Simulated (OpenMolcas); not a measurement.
# Tc⁵⁺ among point charges: CASSCF and CASPT2 levels and susceptibility

Aim: the splitting of the states of Tc⁵⁺ in the field of 4 point charges, its lowest levels with spin-orbit coupling and its magnetic susceptibility.

Program: OpenMolcas 26.06. Level of theory: state-averaged CASSCF and CASPT2, spin-orbit coupling by RASSI with atomic mean-field integrals. These are calculated values, not measurements, unless marked.

## (1) What is computed

```
Species                           : Tc⁵⁺ (technetium, Z = 43, 38 electrons)
Basis                             : ANO-RCC-VDZP [6s5p3d1f], 43 functions
Scalar Hamiltonian                : DKH2, point nucleus
Inactive shells                   : 1s 2s 2p 3s 3p 3d 4s 4p
Active space                      : 2 electrons in 5 orbitals (4d)
Some configurations of this space : 4d2
Orbitals                          : optimised for each spin and parity, averaged over all roots
```

The outer shells:

4d2
```
4d [↑ ][↑ ][  ][  ][  ]
```

The ion sits among 4 point charges of -2.5 e arranged as a tetrahedron (Td), 1.98 Å from the ion.

Each step is its own input file, run in one work folder so that later steps find the files of earlier ones. Labels, J, g values, rates, χT and fits are worked out afterwards by a script from the matrices that RASSI stores.

## (2) GATEWAY and SEWARD: basis and integrals

Contents of a.inp:

```
&GATEWAY
Coord
1

Tc 0.0 0.0 0.0
Basis=ANO-RCC-VDZP
Group=NoSym
NoMove
AngMom=0.0 0.0 0.0
AMFI
XField
4 Angstrom 0
1.143154 1.143154 1.143154 -2.500000
1.143154 -1.143154 -1.143154 -2.500000
-1.143154 1.143154 -1.143154 -2.500000
-1.143154 -1.143154 1.143154 -2.500000
&SEWARD
```

What it wrote:

```text
Basis set label: TC.ANO-RCC...6S5P3D1F.

      Electronic valence basis set:
      ------------------
      Associated Effective Charge  43.000000 au
      Associated Actual Charge     43.000000 au
      Nuclear Model: Point charge

      Shell  nPrim  nBasis  Cartesian Spherical Contaminant
         s      21       6        X
         p      18       5        X
         d      13       3                 X
         f       6       1                 X
                  Relativistic Douglas-Kroll-Hess integrals:
                    - DKH order of Hamiltonian: 2
                    - DKH order of Properties : 0
                  Atomic mean-field integrals
```

## (3) Reference wave functions, triplets, 10 roots

Contents of a.inp:

```
&RASSCF
FileOrb=start.orb
Symmetry=1
Spin=3
nActEl=2 0 0
Inactive=18
Ras2=5
CIRoot=10 10 1
SDav=10
CIMx=300
Iter=120 100
PrWF=0.3
OrbListing=Nothing
MaxOrb=0
>>> COPY $Project.JobIph JOB001
```

start.orb holds the contracted functions of the basis, ordered by shell, or the orbitals of the step before.

What it wrote, shortened:

```text
[...]
      Number of active orbitals                  5
[...]
      Spin quantum number                      1.0
[...]
      Active orbitals                            5
[...]
      Number of CSFs                            10
      Number of root(s) required                10
[...]
      Convergence after  8 iterations
[...]
      Natural orbitals and occupation numbers for root  1
      sym 1:   0.000000   1.000000   0.000000   0.000000   1.000000
      Natural orbitals and occupation numbers for root  2
      sym 1:   0.000000   0.213047   0.213047   0.786953   0.786953
      Natural orbitals and occupation numbers for root  3
      sym 1:   0.846872  -0.000000   0.846872   0.153128   0.153128
::    RASSCF root number  1 Total energy:  -4290.47187076
::    RASSCF root number  2 Total energy:  -4290.45428861
::    RASSCF root number  3 Total energy:  -4290.45428861
[...]
::    RASSCF root number  7 Total energy:  -4290.44113638
::    RASSCF root number  8 Total energy:  -4290.38587538
::    RASSCF root number  9 Total energy:  -4290.38587538
::    RASSCF root number 10 Total energy:  -4290.38587538
```

## (4) Reference wave functions, singlets, 15 roots

Contents of a.inp:

```
&RASSCF
FileOrb=start.orb
Symmetry=1
Spin=1
nActEl=2 0 0
Inactive=18
Ras2=5
CIRoot=15 15 1
SDav=15
CIMx=300
Iter=120 100
PrWF=0.3
OrbListing=Nothing
MaxOrb=0
>>> COPY $Project.JobIph JOB002
```

What it wrote, shortened:

```text
[...]
      Number of active orbitals                  5
[...]
      Spin quantum number                      0.0
[...]
      Active orbitals                            5
[...]
      Number of CSFs                            15
      Number of root(s) required                15
[...]
      Convergence after  6 iterations
[...]
      Natural orbitals and occupation numbers for root  1
      sym 1:   0.128873   0.898984   0.898984   0.060288   0.012872
      Natural orbitals and occupation numbers for root  2
      sym 1:   0.005815   0.898984   0.898984   0.074401   0.121817
      Natural orbitals and occupation numbers for root  3
      sym 1:   0.233161   0.000921   0.783774   0.211644   0.770501
::    RASSCF root number  1 Total energy:  -4290.40817166
::    RASSCF root number  2 Total energy:  -4290.40817166
::    RASSCF root number  3 Total energy:  -4290.39238838
[...]
::    RASSCF root number 12 Total energy:  -4290.35552320
::    RASSCF root number 13 Total energy:  -4290.35552320
::    RASSCF root number 14 Total energy:  -4290.35552320
::    RASSCF root number 15 Total energy:  -4290.23317918
```

## (5) State interaction with spin-orbit coupling

Contents of a.inp:

```
&RASSI
NrOfJobIphs=2 10 15
1 2 3 4 5 6 7 8 9 10
1 2 3 4 5 6 7 8 9 10 11 12 13 14 15
IphNames
JOB001
JOB002
EJob
SpinOrbit
DIPRint=1.0
SOCoupling=1000.0
Subsets=2
Property=9
'ANGMOM' 1 'ANGMOM' 2 'ANGMOM' 3 'MLTPL  1' 1 'MLTPL  1' 2 'MLTPL  1' 3
'AMFI' 1 'AMFI' 2 'AMFI' 3
SOProperty=3
'ANGMOM' 1 'ANGMOM' 2 'ANGMOM' 3
```

What it wrote, shortened:

```text
SPIN-FREE ENERGIES:
  (Shifted by EMIN (a.u.) =      -4290.4718707622)
 SF State       Relative EMIN(au)   Rel lowest level(eV)    D:o, cm**(-1)      L_eff
     1             0.0000000000        0.0000000000              0.0000         3.0
     2             0.0175821529        0.4784347541           3858.8365         3.0
     3             0.0175821529        0.4784347541           3858.8365         3.0
     4             0.0175821529        0.4784347541           3858.8365         3.0
     5             0.0307343793        0.8363250656           6745.4166         3.0
     6             0.0307343793        0.8363250656           6745.4166         3.0
     7             0.0307343793        0.8363250656           6745.4166         3.0
    11             0.0636991058        1.7333409708          13980.3378         2.4
    12             0.0636991058        1.7333409708          13980.3378         2.4
    13             0.0794823777        2.1628256804          17444.3656         2.2
[...]
Eigenvalues of complex Hamiltonian:
   -----------------------------------
  (Shifted by EMIN (a.u.) =      -4290.4718707622)
 SO State       Relative EMIN(au)   Rel lowest level(eV)    D:o, cm**(-1)     J-value
     1            -0.0034534318        0.0000000000              0.0000         2.1
     2            -0.0034534318        0.0000000000              0.0000         2.0
     3            -0.0034534318        0.0000000000              0.0000         2.1
     4             0.0120428772        0.4216760520           3401.0467         1.5
     5             0.0120428772        0.4216760520           3401.0467         2.1
     6             0.0150258917        0.5028480099           4055.7427         2.4
     7             0.0165804880        0.5451507304           4396.9372         2.5
     8             0.0165804880        0.5451507305           4396.9372         2.5
     9             0.0165804880        0.5451507304           4396.9372         2.6
    10             0.0173572577        0.5662877113           4567.4184         2.3
    11             0.0173572577        0.5662877113           4567.4184         2.8
[...]
```

These steps: 3.4 s of run time, 1 thread, shared host.

Spin-free states, with their symmetry labels:

```tsv
state	degeneracy	E (cm-1)	free-ion L (%)
3A2	1	0	F (100)
3T2	3	3859	F (100)
3T1	3	6745	F (98)
1E	2	13980	D (85)
1T2	3	17444	D (94)
3T1	3	18874	P (98)
1A1	1	21402	G (98)
1T1	3	22676	G (100)
1E	2	24801	G (85)
1T2	3	25535	G (94)
1A1	1	52387	S (98)
```

With spin-orbit coupling:

```csv
E (cm-1),Degeneracy,Label,2S+1
0.0,3,T2,3
3401,2,E,3
4056,1,A2,3
4397,3,T2,3
4567,3,T1,3
7131,3,T2,3
7776,2,E,3
8577,3,T1,3
9046,1,A1,3
14670,2,E,1
17364,3,T2,1
18321,1,A1,3
19081,3,T1,3
20502,2,E,3
21164,3,T2,3
22270,1,A1,1
23521,3,T1,1
25700,2,E,1
26388,3,T2,1
53364,1,A1,1
```

Powder χT (cm³ K/mol): 0.17 at 2 K, 0.17 at 5 K, 0.18 at 10 K, 0.18 at 20 K, 0.19 at 50 K, 0.21 at 100 K, 0.23 at 150 K, 0.25 at 200 K, 0.28 at 250 K, 0.30 at 300 K.

A ligand-field fit to the states below 45000 cm-1 gives 10Dq = -3920 cm-1, B = 933 cm-1 and C = 3831 cm-1 (C/B = 4.10), with a deviation of 56 cm-1.

Orbitals of the lowest block (energies include the constant potential of the surroundings):

```tsv
shell	space	energy (hartree)	mean occupation	⟨r²⟩ (bohr²)
1s	inactive	-777.1521	2.000	0.00155
2s	inactive	-113.6047	2.000	0.0262
2p	inactive	-101.4722	6.000	0.0207
3s	inactive	-20.8416	2.000	0.195
3p	inactive	-16.7405	6.000	0.199
3d	inactive	-10.0805	10.000	0.189
4s	inactive	-2.9372	2.000	1.25
4p	inactive	-1.6524	6.000	1.45
4d	RAS2		2.000	2.33
```

## (6) CASPT2: IPEA 0.25, imaginary shift 0.1 (closed shells correlated: 4s 4p)

Contents of a.inp:

```
>>> COPY JOB001 $Project.JobIph
&CASPT2
Multistate=10 1 2 3 4 5 6 7 8 9 10
NoMult
Frozen=14
IPEA=0.25
Imaginary=0.1
MaxIter=60
WThr=0.0 0.3 0.05
PrWF=0.5
NoMix
>>> COPY JOB002 $Project.JobIph
&CASPT2
Multistate=15 1 2 3 4 5 6 7 8 9 10 11 12 13 14 15
NoMult
Frozen=14
IPEA=0.25
Imaginary=0.1
MaxIter=60
WThr=0.0 0.3 0.05
PrWF=0.5
NoMix
```

What it wrote:

```text
Orbital specifications:
      -----------------------

      Symmetry species                           1
                                                 a
      Frozen orbitals                           14
      Inactive orbitals                          4
      Active orbitals                            5
      Secondary orbitals                        20
      Deleted orbitals                           0
      Number of basis functions                 43
Type of calculation                        SS-CASPT2
      Fock operator                              state-specific
      IPEA shift                                 0.25
      Real shift                                 0.00
      Imaginary shift                            0.10
      The input orbitals will be transformed to quasi-canonical
Reference energy:       -4290.4718707622
      E2 (Non-variational):      -0.1677512921
      Shift correction:          -0.0000734260
      E2 (Variational):          -0.1678247181
      Total energy:           -4290.6396954803
      Residual norm:              0.0000001494
      Reference weight:           0.96692
      Contributions to the CASPT2 correlation energy
      Active & Virtual Only:         -0.0028948555
      One Inactive Excited:          -0.0624230905
      Two Inactive Excited:          -0.1024333461
Reference energy:       -4290.4542886093
      E2 (Non-variational):      -0.1699305334
      Shift correction:          -0.0000776313
      E2 (Variational):          -0.1700081648
      Total energy:           -4290.6242967741
      Residual norm:              0.0000003167
      Reference weight:           0.96592
      Contributions to the CASPT2 correlation energy
      Active & Virtual Only:         -0.0032573248
      One Inactive Excited:          -0.0636112004
      Two Inactive Excited:          -0.1030620083
::    CASPT2 Root  1     Total energy:  -4290.63969548
::    CASPT2 Root  2     Total energy:  -4290.62429677
::    CASPT2 Root  3     Total energy:  -4290.62411727
::    CASPT2 Root  4     Total energy:  -4290.62496238
::    CASPT2 Root  5     Total energy:  -4290.61125548
::    CASPT2 Root  6     Total energy:  -4290.61123773
::    CASPT2 Root  7     Total energy:  -4290.61102208
::    CASPT2 Root  8     Total energy:  -4290.56532639
::    CASPT2 Root  9     Total energy:  -4290.56570215
::    CASPT2 Root 10     Total energy:  -4290.56528715
Orbital specifications:
      -----------------------

      Symmetry species                           1
                                                 a
      Frozen orbitals                           14
      Inactive orbitals                          4
      Active orbitals                            5
      Secondary orbitals                        20
      Deleted orbitals                           0
      Number of basis functions                 43
Type of calculation                        SS-CASPT2
      Fock operator                              state-specific
      IPEA shift                                 0.25
      Real shift                                 0.00
      Imaginary shift                            0.10
      The input orbitals will be transformed to quasi-canonical
Reference energy:       -4290.4081716565
      E2 (Non-variational):      -0.1777061615
      Shift correction:          -0.0000963039
      E2 (Variational):          -0.1778024654
      Total energy:           -4290.5859741219
      Residual norm:              0.0000002237
      Reference weight:           0.96324
      Contributions to the CASPT2 correlation energy
      Active & Virtual Only:         -0.0080731330
      One Inactive Excited:          -0.0622614894
      Two Inactive Excited:          -0.1073715390
Reference energy:       -4290.4081716564
      E2 (Non-variational):      -0.1777376999
      Shift correction:          -0.0000963262
      E2 (Variational):          -0.1778340261
      Total energy:           -4290.5860056826
      Residual norm:              0.0000002237
      Reference weight:           0.96323
      Contributions to the CASPT2 correlation energy
      Active & Virtual Only:         -0.0080731324
      One Inactive Excited:          -0.0622626308
      Two Inactive Excited:          -0.1074019368
::    CASPT2 Root  1     Total energy:  -4290.58597412
::    CASPT2 Root  2     Total energy:  -4290.58600568
::    CASPT2 Root  3     Total energy:  -4290.57177667
::    CASPT2 Root  4     Total energy:  -4290.57289175
::    CASPT2 Root  5     Total energy:  -4290.57285750
::    CASPT2 Root  6     Total energy:  -4290.55236994
::    CASPT2 Root  7     Total energy:  -4290.54585863
::    CASPT2 Root  8     Total energy:  -4290.54583827
::    CASPT2 Root  9     Total energy:  -4290.54458698
::    CASPT2 Root 10     Total energy:  -4290.53536966
::    CASPT2 Root 11     Total energy:  -4290.53539753
::    CASPT2 Root 12     Total energy:  -4290.53289488
::    CASPT2 Root 13     Total energy:  -4290.53278555
::    CASPT2 Root 14     Total energy:  -4290.53253821
::    CASPT2 Root 15     Total energy:  -4290.43052133
```

This run took 1.5 s in all on 1 thread, shared host.

SS-CASPT2: lowest energy less the reference's lowest, -0.1678 hartree; reference weights 0.957 to 0.967.

States without spin-orbit coupling:

```tsv
state	degeneracy	E (cm-1)	free-ion L (%)
3A2	1	0	F (100)
3T2	3	3344	F (100)
3T1	3	6260	F (98)
1E	2	11787	D (85)
1T2	3	14746	D (94)
3T1	3	16298	P (98)
1A1	1	19166	G (98)
1T1	3	20689	G (100)
1E	2	22894	G (85)
1T2	3	23474	G (94)
1A1	1	45908	S (98)
```

With spin-orbit coupling:

| E (cm-1) | Degeneracy | Label | 2S+1 |
| --- | --- | --- | --- |
| 0 | 3 | T2 | 3 |
| 2950 | 2 | E | 3 |
| 3650 | 1 | A2 | 3 |
| 4060 | 3 | T2 | 3 |
| 4160 | 3 | T1 | 3 |
| 6740 | 3 | T2 | 3 |
| 7370 | 2 | E | 3 |
| 8180 | 3 | T1 | 3 |
| 8640 | 1 | A1 | 3 |
| 12600 | 2 | E | 1 |
| 14830 | 3 | T2 | 1 |
| 15830 | 1 | A1 | 3 |
| 16610 | 3 | T1 | 3 |
| 18060 | 2 | E | 3 |
| 18670 | 3 | T2 | 3 |
| 20150 | 1 | A1 | 1 |
| 21650 | 3 | T1 | 1 |
| 23900 | 2 | E | 1 |
| 24430 | 3 | T2 | 1 |
| 47020 | 1 | A1 | 1 |

Powder χT (cm³ K/mol): 0.12 at 2 K, 0.12 at 5 K, 0.13 at 10 K, 0.13 at 20 K, 0.14 at 50 K, 0.17 at 100 K, 0.19 at 150 K, 0.21 at 200 K, 0.23 at 250 K, 0.25 at 300 K.

## (7) The methods side by side

A. CASSCF
B. SS-CASPT2, IPEA 0.25, imaginary shift 0.1 (closed shells correlated: 4s 4p)

```tsv
method	ground state	first state of that spin (cm-1)	first gap with spin-orbit (cm-1)	χT at 300 K
A	3A2	3T2 3859	3401.0	0.30
B	3A2	3T2 3344	2951.5	0.25
```

## (8) Results

| quantity | value |
| --- | --- |
| method | SS-CASPT2, IPEA 0.25, imaginary shift 0.1 (closed shells correlated: 4s 4p) |
| spin-free ground state | 3A2, 1-fold in its orbital part |
| first state of the same spin within the active space | 3T2 at 3340 cm⁻¹ |
| lowest level | 3-fold T2 |
| next level | 2951.5 cm⁻¹ |
| χT at 300 K | 0.25 cm³ K/mol |
| effective moment at 300 K | 1.43 μB |

Cost by method:

```tsv
method	time of its own steps	time with the reference
A. CASSCF	3.4 s	3.4 s
B. SS-CASPT2, IPEA 0.25, imaginary shift 0.1, +4s 4p	1.5 s	4.9 s
```

Times are of one thread on a shared host.

**Reading.** The spin-free ground state (3A2) comes to 100 % from free-ion F terms and keeps the highest spin of the shell. χT at 300 K is 0.25, against 1.00 cm³ K/mol for the spin alone, so spin-orbit coupling lowers it. CASPT2 does not keep the components of a term degenerate, and the means are used. The field of point charges can differ much from that of real complexes. This is an electrostatic model: the charges have no orbitals.
